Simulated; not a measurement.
ZrS3 under changes of volume

One of the cells (21.559 Å³/atom); the others are scaled copies at fixed shape and fractional positions:

```
Zr S
1.0
     5.17848    0.00000    0.00000
     0.00000    3.65162    0.00000
    -1.18822    0.00000    9.12082
Zr S
2 6
Direct
  0.71524 0.25000 0.34821
  0.28476 0.75000 0.65179
  0.47662 0.75000 0.17619
  0.52338 0.25000 0.82381
  0.76214 0.75000 0.55279
  0.23786 0.25000 0.44721
  0.12574 0.25000 0.82409
  0.87426 0.75000 0.17591
```

The cell comes from a database or a generator and needn't be the stable form of this composition.

* Program: an electronic-structure code
* Functional: PBEsol
* Potentials or basis: all-electron LAPW, scalar-relativistic
* Basis error allowed: 0.001 eV/atom
* k mesh: 5 × 7 × 3
* Occupations: fermi-dirac, width 0.05 eV
* Spin: no spin polarisation

```tsv
volume (Å³/atom)	energy over the lowest point (meV/atom)	pressure (GPa)	gap on the mesh (eV)	largest force (eV/Å)
20.266	?	?	?	?
20.697	1.34	1.6	1.00	0.840
21.128	0.00	-0.5	1.03	0.530
21.559	3.90	-2.4	1.06	0.306
21.990	12.54	-4.0	1.08	0.313
22.422	25.42	-5.5	1.11	0.506
22.853	42.11	-6.9	1.13	0.734
```

Q: What does the run at 20.266 Å³/atom give?

A: Energy over the lowest point 8.54 meV/atom; pressure 3.8 GPa; gap on the mesh 0.97 eV; largest force 1.190 eV/Å.

Worked out: A Birch-Murnaghan fit of order 3 (a polynomial in V^(-2/3)) to the other rows has its minimum at 21.02 Å³/atom with B0 = V·E''(V) = 98 GPa and B' = 4.2 at fixed shape and positions, which overstates the stiffness. It gives 8.53 meV/atom at 20.266 Å³/atom, against the run's 8.54, and -dE/dV = 3.8 GPa, against 3.8. 

Energies are extrapolated to zero smearing.

Caveats: an odd mesh through Γ misses points on the zone boundary, where band edges often lie; this functional lacks dispersion, which binds the layers, so the pressure and a relaxed spacing across them are unreliable; forces of over 1 eV/Å show positions far from the minimum, so gaps and moduli don't describe the material at rest (some runs). Spin-orbit coupling on Zr is left out.

Timing: 7 timed runs behind this (PBEsol single point; inputs of 8 atoms) took 27 to 32 s of wall time each (median 29 s), on 4 threads of AMD EPYC 7R13 (Zen 3). Launch command: `dft run input.yaml --threads 4 --pin off --max-ram 12288MiB --backend cpu --events-out ev --progress --plain --runs-dir out`. The hosts were shared, so the times are rough. The program was a development build.
